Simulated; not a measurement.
The system is VSe2.

```
Se V
1.0
     3.35500    0.00000    0.00000
    -1.67750    2.90552    0.00000
     0.00000    0.00000    6.13400
Se V
2 1
Cartesian
  1.6775 0.9685 4.6005
  0.0000 1.9370 1.5335
  0.0000 0.0000 0.0000
```

- Program: an electronic-structure code
- Task: single point
- Functional: PBEsol
- Potentials or basis: all-electron LAPW, scalar-relativistic
- Cutoff: 293 eV (chosen from the basis error)
- Basis error allowed: 0.001 eV/atom
- k mesh: 9 × 9 × 5
- Occupations: fermi-dirac, width 0.05 eV
- Spin: collinear spin, ferromagnetic start
- Starting moments: [0.0, 0.0, 2.0] μB

On this cell: pressure -1.6 GPa; largest force 0.133 eV/Å; net moment 0.62 μB per cell; site moments Se -0.03; V +0.62 μB; band gap on the k mesh none (metal or under the smearing width).

The same run follows on a disturbed copy (atoms moved at random, drawn with an rms of 0.05 Å):

```
Se V
1.0
     3.35500    0.00000    0.00000
    -1.67750    2.90552    0.00000
     0.00000    0.00000    6.13400
Se V
2 1
Direct
  0.66812 0.31242 0.75571
  0.33643 0.66243 0.24805
  0.01319 0.00312 0.99126
```

Problem. What changes?

Solution. The energy (extrapolated to zero smearing) moves by +20.5 meV/atom; pressure 0.2 GPa; largest force 1.142 eV/Å; net moment 0.64 μB per cell; site moments Se -0.01, -0.04; V +0.61 μB; band gap on the k mesh none (metal or under the smearing width).

Forces on the atoms (eV/Å):
```
Se  -0.045  0.357 -1.034
Se   0.084 -0.038 -0.063
V   -0.039 -0.319  1.096
```

Stress tensor (GPa, compression positive):
```
-0.56 -0.11  0.50
-0.11 -1.85 -1.48
 0.50 -1.48  2.98
```

Of two timed runs behind this (PBEsol single point; inputs of 3 atoms), the shorter needed 22 s of wall time and the longer 2.7 min, on 4 threads of Arm Neoverse V1. Launch command: `dft run input.yaml --threads 4 --pin off --max-ram 12288MiB --backend cpu --events-out ev --progress --plain --runs-dir out`. The hosts were shared, and the program was a development build.
